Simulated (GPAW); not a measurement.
# KPbO3 (Pm-3m) in GPAW: further runs

Aim: see how the results for KPbO3 move with the level of theory and the settings. Levels: PBEsol, LDA. Tasks: band structure, equation of state.

All numbers are computed with GPAW 26.7.0; they aren't measurements. Logs are shortened: lines on timing, memory, paths and dates and some standing lists are left out, and cuts for length are marked. The log counts tension as positive stress, the text compression.

## Step 1: Starting point

It takes space group Pm-3m (No. 221, cubic). Conventional cell: a = 4.361 Å, b = 4.361 Å, c = 4.361 Å, α = 90.00°, β = 90.00°, γ = 90.00°. Pb (site symmetry m-3m) has 6 O at 2.18 Å as nearest neighbours. K (site symmetry m-3m) is surrounded by 12 O at 3.08 Å. Around O (site symmetry 4/mmm) lie 2 Pb at 2.18 Å.

The cell comes from a database or a generator and needn't be the stable form of this composition.

## Step 2: Band structure, PBEsol

The input, run.py:

```python
from ase import Atoms
from ase.dft.bandgap import bandgap
from ase.io import write
from ase.units import GPa
from gpaw import GPAW, PW, setup_paths

setup_paths.insert(0, '.')

atoms = Atoms(['Pb', 'K', 'O', 'O', 'O'],
              cell=[[4.360784, 0.0, 0.0],
                    [0.0, 4.360784, 0.0],
                    [0.0, 0.0, 4.360784]],
              scaled_positions=[[0.5, 0.5, 0.5],
                                [0.0, 0.0, 0.0],
                                [0.0, 0.5, 0.5],
                                [0.5, 0.0, 0.5],
                                [0.5, 0.5, 0.0]],
              pbc=True)

calc = GPAW(mode=PW(800),
            xc='PBEsol',
            kpts={'size': (6, 6, 6), 'gamma': True},
            occupations={'name': 'fermi-dirac', 'width': 0.05},
            nbands=35,
            convergence={'density': 1e-05, 'energy': 1e-05},
            maxiter=150,
            txt='gpaw.txt')
atoms.calc = calc
energy = atoms.get_potential_energy()
forces = atoms.get_forces()
stress = atoms.get_stress()
calc.write('gs.gpw')
write('result.traj', atoms)
print(f'Energy: {energy:.6f} eV')
print('Forces (eV/A):')
print(forces.round(4))
print('Stress (GPa):', (stress / GPa).round(3))
print('Fermi level:', round(calc.get_fermi_level(), 4), 'eV')
print(f'Gap: {bandgap(calc)[0]:.4f} eV, direct: {bandgap(calc, direct=True)[0]:.4f} eV')

path = atoms.cell.bandpath('GXMGRX,MR', npoints=100, eps=1e-4)
bs_calc = calc.fixed_density(kpts=path, symmetry='off', nbands=54,
                             convergence={'bands': 'CBM+6.0', 'eigenstates': 1e-6}, txt='bands.txt')
bs = bs_calc.band_structure()
bs.write('bs.json')
print(f'Gap on the path: {bandgap(bs_calc)[0]:.4f} eV')
```

Potentials or basis: PAW data sets generated in the run's folder for this functional, pw.

On the command line:

```console
gpaw-setup -f PBEsol K O Pb
OMP_NUM_THREADS=1 python run.py
```

gpaw.txt:

```text
__  _  _
 | _ |_)|_||  |
 |__||  | ||/\| - 26.7.0

Input parameters:
  mode=PW(ecut=800.0),
  convergence={'density': 1e-05, 'energy': 1e-05},
  kpts=MonkhorstPack(size=(6, 6, 6), gamma=True),
  maxiter=150,
  nbands=35,
  occupations=Occupations(name='fermi-dirac', width=0.05),
  xc=XC(name='PBEsol')

Diagonalizing LCAO Hamiltonian
Converting LCAO to pw mode
    .----------.
   /|          |
  / |          |
 *  |          |
 | O|   Pb     |
 |  .----------.
 | /   OO     /
 |/          /
 K----------*

Atoms  # Å, Bohr magnetons
|   | symbol |        x |        y |        z |    initial magnetic moments |
|---|--------|----------|----------|----------|-----------------------------|
| 0 |     Pb | 2.180392 | 2.180392 | 2.180392 | ( 0.0000,  0.0000,  0.0000) |
| 1 |      K | 0.000000 | 0.000000 | 0.000000 | ( 0.0000,  0.0000,  0.0000) |
| 2 |      O | 0.000000 | 2.180392 | 2.180392 | ( 0.0000,  0.0000,  0.0000) |
| 3 |      O | 2.180392 | 0.000000 | 2.180392 | ( 0.0000,  0.0000,  0.0000) |
| 4 |      O | 2.180392 | 2.180392 | 0.000000 | ( 0.0000,  0.0000,  0.0000) |

Unit cell  # Å
| periodic |        x |        y |        z |  lengths |    angles |
|----------|----------|----------|----------|----------|-----------|
|      yes | 4.360784 | 0.000000 | 0.000000 | 4.360784 | 90.000000 |
|      yes | 0.000000 | 4.360784 | 0.000000 | 4.360784 | 90.000000 |
|      yes | 0.000000 | 0.000000 | 4.360784 | 4.360784 | 90.000000 |

Number of symmetries: 48
Symmetry operations  # r_c * U_cc + t_c -> r_c
|    | kind |            matrix            |
|----|------|------------------------------|
|  0 |  E   |  1, 0, 0,  0, 1, 0,  0, 0, 1 |
|  1 |  σ   |  1, 0, 0,  0, 1, 0,  0, 0,-1 |
|  2 |  σ   |  1, 0, 0,  0, 0, 1,  0, 1, 0 |
|  3 |  C4  |  1, 0, 0,  0, 0, 1,  0,-1, 0 |
|  4 |  C4  |  1, 0, 0,  0, 0,-1,  0, 1, 0 |
|  5 |  σ   |  1, 0, 0,  0, 0,-1,  0,-1, 0 |
|  6 |  σ   |  1, 0, 0,  0,-1, 0,  0, 0, 1 |
|  7 |  C2  |  1, 0, 0,  0,-1, 0,  0, 0,-1 |
|  8 |  σ   |  0, 1, 0,  1, 0, 0,  0, 0, 1 |
|  9 |  C2  |  0, 1, 0,  1, 0, 0,  0, 0,-1 |
| 10 |  C3  |  0, 1, 0,  0, 0, 1,  1, 0, 0 |
| 11 |  S6  |  0, 1, 0,  0, 0, 1, -1, 0, 0 |
| 12 |  S6  |  0, 1, 0,  0, 0,-1,  1, 0, 0 |
| 13 |  C3  |  0, 1, 0,  0, 0,-1, -1, 0, 0 |
| 14 |  C4  |  0, 1, 0, -1, 0, 0,  0, 0, 1 |
| 15 |  S4  |  0, 1, 0, -1, 0, 0,  0, 0,-1 |
| 16 |  C3  |  0, 0, 1,  1, 0, 0,  0, 1, 0 |
| 17 |  S6  |  0, 0, 1,  1, 0, 0,  0,-1, 0 |
| 18 |  σ   |  0, 0, 1,  0, 1, 0,  1, 0, 0 |
| 19 |  C4  |  0, 0, 1,  0, 1, 0, -1, 0, 0 |
| 20 |  C2  |  0, 0, 1,  0,-1, 0,  1, 0, 0 |
| 21 |  S4  |  0, 0, 1,  0,-1, 0, -1, 0, 0 |
| 22 |  S6  |  0, 0, 1, -1, 0, 0,  0, 1, 0 |
| 23 |  C3  |  0, 0, 1, -1, 0, 0,  0,-1, 0 |
| 24 |  S6  |  0, 0,-1,  1, 0, 0,  0, 1, 0 |
| 25 |  C3  |  0, 0,-1,  1, 0, 0,  0,-1, 0 |
| 26 |  C4  |  0, 0,-1,  0, 1, 0,  1, 0, 0 |
| 27 |  σ   |  0, 0,-1,  0, 1, 0, -1, 0, 0 |
| 28 |  S4  |  0, 0,-1,  0,-1, 0,  1, 0, 0 |
| 29 |  C2  |  0, 0,-1,  0,-1, 0, -1, 0, 0 |
| 30 |  C3  |  0, 0,-1, -1, 0, 0,  0, 1, 0 |
| 31 |  S6  |  0, 0,-1, -1, 0, 0,  0,-1, 0 |
| 32 |  C4  |  0,-1, 0,  1, 0, 0,  0, 0, 1 |
| 33 |  S4  |  0,-1, 0,  1, 0, 0,  0, 0,-1 |
| 34 |  S6  |  0,-1, 0,  0, 0, 1,  1, 0, 0 |
| 35 |  C3  |  0,-1, 0,  0, 0, 1, -1, 0, 0 |
| 36 |  C3  |  0,-1, 0,  0, 0,-1,  1, 0, 0 |
| 37 |  S6  |  0,-1, 0,  0, 0,-1, -1, 0, 0 |
| 38 |  σ   |  0,-1, 0, -1, 0, 0,  0, 0, 1 |
| 39 |  C2  |  0,-1, 0, -1, 0, 0,  0, 0,-1 |
| 40 |  σ   | -1, 0, 0,  0, 1, 0,  0, 0, 1 |
| 41 |  C2  | -1, 0, 0,  0, 1, 0,  0, 0,-1 |
| 42 |  C2  | -1, 0, 0,  0, 0, 1,  0, 1, 0 |
| 43 |  S4  | -1, 0, 0,  0, 0, 1,  0,-1, 0 |
| 44 |  S4  | -1, 0, 0,  0, 0,-1,  0, 1, 0 |
| 45 |  C2  | -1, 0, 0,  0, 0,-1,  0,-1, 0 |
| 46 |  C2  | -1, 0, 0,  0,-1, 0,  0, 0, 1 |
| 47 |  i   | -1, 0, 0,  0,-1, 0,  0, 0,-1 |

BZ-sampling:
  Number of BZ points: 216
  Number of IBZ points: 20

  Monkhorst-Pack size: [6, 6, 6]
  Monkhorst-Pack shift: [0.08333333333333333, 0.08333333333333333, 0.08333333333333333]

K-points  # in reciprocal-cell coordinates
|     |                                coordinates |     weight |
|-----|--------------------------------------------|------------|
|   0 | (  0.00000000,   0.00000000,   0.00000000) | 0.00462963 |
|   1 | (  0.16666667,   0.00000000,   0.00000000) | 0.02777778 |
|   2 | (  0.16666667,   0.16666667,   0.00000000) | 0.05555556 |
|   3 | (  0.16666667,   0.16666667,   0.16666667) | 0.03703704 |
|   4 | (  0.33333333,   0.00000000,   0.00000000) | 0.02777778 |
|   5 | (  0.33333333,   0.16666667,   0.00000000) | 0.11111111 |
|   6 | (  0.33333333,   0.16666667,   0.16666667) | 0.11111111 |
|   7 | (  0.33333333,   0.33333333,   0.00000000) | 0.05555556 |
|   8 | (  0.33333333,   0.33333333,   0.16666667) | 0.11111111 |
|   9 | (  0.33333333,   0.33333333,   0.33333333) | 0.03703704 |
| ... |                                            |            |
|  19 | (  0.50000000,   0.50000000,   0.50000000) | 0.00462963 |

Plane wave coefficients: 4337
Cutoff: 800.0 eV

Spin-components: 1 (collinear spins)
Bands:           35
Projectors:      26
Spin-degeneracy: 2
Datatype:        complex128

Parallelization:
  kpt:    1
  domain: 1
  band:   1

Density:
  Valence electrons: 41.0
  Components: 1
  Grid points: [30 30 30]
  Charge: 0.0  # |e|

Potential:
  Grid points: [30 30 30]

species:
  Pb:
    name:    Lead
    Z:       82.0
    valence: 14
    core:    68
    charge:  0.0  # [|e|]
    compensation charges:
      type: gauss
      rc: 0.38  # [Å]
      lmax: 2
    cutoffs:
      filter: 2.36  # [Å]
      core: 2.43  # [Å]
    projectors
    | kind |    occ | energy [eV] | rcut [Å] |
    |------|--------|-------------|----------|
    |   6s |  2.000 |     -12.024 |    1.259 |
    |   6p |  2.000 |      -3.525 |    1.275 |
    |   5d | 10.000 |     -21.194 |    1.217 |
    |    s |        |      15.187 |    1.259 |
    |    p |        |      23.686 |    1.275 |
    |    d |        |       6.017 |    1.217 |

    Using partial waves for Pb as LCAO basis

  K:
    name:    Potassium
    Z:       19.0
    valence: 9
    core:    10
    charge:  0.0  # [|e|]
    compensation charges:
      type: gauss
      rc: 0.35  # [Å]
      lmax: 2
    cutoffs:
      filter: 1.91  # [Å]
      core: 1.27  # [Å]
    projectors
    | kind |    occ | energy [eV] | rcut [Å] |
    |------|--------|-------------|----------|
    |   3s |  2.000 |     -35.262 |    1.122 |
    |   4s |  1.000 |      -2.301 |    1.122 |
    |   3p |  6.000 |     -18.797 |    1.106 |
    |    p |        |       8.414 |    1.106 |
    |    d |        |       0.000 |    0.937 |

    Using partial waves for K as LCAO basis

  O:
    name:    Oxygen
    Z:       8.0
    valence: 6
    core:    2
    charge:  0.0  # [|e|]
    compensation charges:
      type: gauss
      rc: 0.21  # [Å]
      lmax: 2
    cutoffs:
      filter: 1.17  # [Å]
      core: 0.83  # [Å]
    projectors
    | kind |    occ | energy [eV] | rcut [Å] |
    |------|--------|-------------|----------|
    |   2s |  2.000 |     -23.808 |    0.688 |
    |   2p |  4.000 |      -8.972 |    0.598 |
    |    s |        |       3.404 |    0.688 |
    |    p |        |      18.239 |    0.598 |
    |    d |        |       0.000 |    0.619 |

    Using partial waves for O as LCAO basis

Reference energy: -589585.320629  # eV

eigensolver:
  PPCG
  Converge bands: occupied
  niter=2

density mixing:
  MSR1-Mixer
  Pratt-step length: 0.05
  Maximum mixing coefficient: 0.75
  Old densities: 10
  SVD Regularization: 0.005
  Good broyden scale: 1.0
  Trust region scale: 1.0
  Backstep threshold: 4.0
  History deletion threshold: 6.0
  Fourier metric: weight=20.0, sigma=0.015

occupation numbers:
  Fermi-Dirac:
    width: 0.0500  # eV

poisson solver:
  ecut: 6400.0  # eV

xc functional:
  name: PBEsol with 2 nearest neighbor stencil

convergence criteria:
[... 6 lines left out ...]
|iter     | |      energy | eigst |  dens |
|---------|-|-------------|-------|-------|
|iter:   1| |  -28.365214 | +0.27 |       |
|iter:   2| |  -27.662789 | -1.43 | -1.01 |
|iter:   3| |  -25.929277 | -1.18 | -1.07 |
|iter:   4| |  -25.868278 | -2.30 | -1.49 |
|iter:   5| |  -25.870980 | -3.50 | -1.82 |
|iter:   6| |  -25.871082 | -4.75 | -2.73 |
|iter:   7| |  -25.871105c| -5.72 | -3.26 |
|iter:   8| |  -25.871108c| -6.63 | -3.90 |
|iter:   9| |  -25.871111c| -7.81c| -4.51 |
|iter:  10| |  -25.871111c| -8.41c| -5.16c|

Converged in 10 steps
Energy contributions relative to reference atoms: (reference = -589585.320629)

Energy contributions:
  Kinetic:          29.019296
  Coulomb:         -27.168793
  Zero:             -0.327288
  External:          0.000000
  Xc:              -27.369862
  Entropy:          -0.048927
  Spinorbit:         0.000000
  ----------------------------
  Free energy:     -25.895574
  Extrapolated:    -25.871111

dipole moment: (-28.163619, -28.163619, -28.163619)  # |e|*Ang

Fermi level: 2.556
Eigenvalues  # (at kpt = [0.000, 0.000, 0.000])
| band index |      eig [eV] | occ [0-2] |
|------------|---------------|-----------|
|          0 |       -24.487 |     2.000 |
|        ... |               |           |
|         14 |        -1.301 |     2.000 |
|         15 |         0.702 |     2.000 |
|         16 |         2.065 |     2.000 |
|         17 |         2.065 |     2.000 |
|         18 |         2.065 |     2.000 |
|         19 |         2.069 |     2.000 |
[... 8 lines left out ...]
|         28 |        14.156 |     0.000 |
|         29 |        14.156 |     0.000 |
|        ... |               |           |
|         34 |        20.377 |     0.000 |

No gap
No difference between direct/indirect transitions

Forces  # eV/Ang
|        x |        y |        z |
|----------|----------|----------|
|  0.00000 |  0.00000 |  0.00000 |  # Pb   0
| -0.00000 | -0.00000 | -0.00000 |  # K    1
|  0.00000 |  0.00000 |  0.00000 |  # O    2
|  0.00000 |  0.00000 |  0.00000 |  # O    3
| -0.00000 | -0.00000 |  0.00000 |  # O    4

Stress tensor  # eV/Ang^3
|         x |         y |        z |
|-----------|-----------|----------|
|  0.031357 | -0.000000 | 0.000000 |
| -0.000000 |  0.031357 | 0.000000 |
|  0.000000 |  0.000000 | 0.031357 |

# Writing to gs.gpw (mode='')
```

It took 4.1 min on 1 thread of Arm Neoverse V2, shared host; peak memory 0.78 GiB.

Results:

```yaml
Free_energy: -25.8956 eV
Pressure: -5.0 GPa
Band_gap_along_the_path: none (metal or under the smearing width)
```

Levels at the corners of the path, in eV from the Fermi level:
| point | band 17 | band 18 | band 19 | band 20 | band 21 | band 22 |
| --- | --- | --- | --- | --- | --- | --- |
| Γ | -0.49 | -0.49 | -0.49 | -0.49 | -0.49 | -0.49 |
| X | -0.75 | -0.57 | -0.57 | -0.55 | -0.55 | 3.03 |
| M | -1.02 | -0.67 | -0.67 | -0.05 | 0.20 | 4.78 |
| Γ | -0.49 | -0.49 | -0.49 | -0.49 | -0.49 | -0.49 |
| R | -0.05 | -0.05 | 0.22 | 0.22 | 0.22 | 6.27 |
| X | -0.75 | -0.57 | -0.57 | -0.55 | -0.55 | 3.03 |
| M | -1.02 | -0.67 | -0.67 | -0.05 | 0.20 | 4.78 |
| R | -0.05 | -0.05 | 0.22 | 0.22 | 0.22 | 6.27 |

Caveat: spin-orbit coupling is left out, which moves the levels of the heavy elements; an odd number of electrons without spin polarisation forces a metal; a magnetic or distorted state may lie lower.

## Step 3: Band structure, LDA

run.py: that of step 2 with these lines changed.

```diff
@@ -4,5 +4,3 @@
 from ase.units import GPa
-from gpaw import GPAW, PW, setup_paths
-
-setup_paths.insert(0, '.')
+from gpaw import GPAW, PW
 
@@ -20,3 +18,3 @@
 calc = GPAW(mode=PW(800),
-            xc='PBEsol',
+            xc='LDA',
             kpts={'size': (6, 6, 6), 'gamma': True},
```

Potentials or basis: the program's PAW data sets (release 1.2.1) made for this functional, pw.

On the command line:

```console
OMP_NUM_THREADS=1 python run.py
```

It took 4 min on 1 thread of Arm Neoverse V2, shared host; peak memory 0.78 GiB.

It converged, with:

* Free energy: -27.6892 eV
* Pressure: -8.4 GPa
* Band gap along the path: none (metal or under the smearing width)

Levels at the corners of the path, in eV from the Fermi level:
```csv
point,band 18,band 19,band 20,band 21,band 22
Γ,-0.49,-0.49,-0.49,-0.49,-0.49
X,-0.58,-0.58,-0.55,-0.55,2.98
M,-0.67,-0.67,-0.06,0.21,4.70
Γ,-0.49,-0.49,-0.49,-0.49,-0.49
R,-0.06,0.23,0.23,0.23,6.17
X,-0.58,-0.58,-0.55,-0.55,2.98
M,-0.67,-0.67,-0.06,0.21,4.70
R,-0.06,0.23,0.23,0.23,6.17
```

Caveat: spin-orbit coupling is left out, which moves the levels of the heavy elements; an odd number of electrons without spin polarisation forces a metal; a magnetic or distorted state may lie lower.

(Part 1 of 2 ends here.)
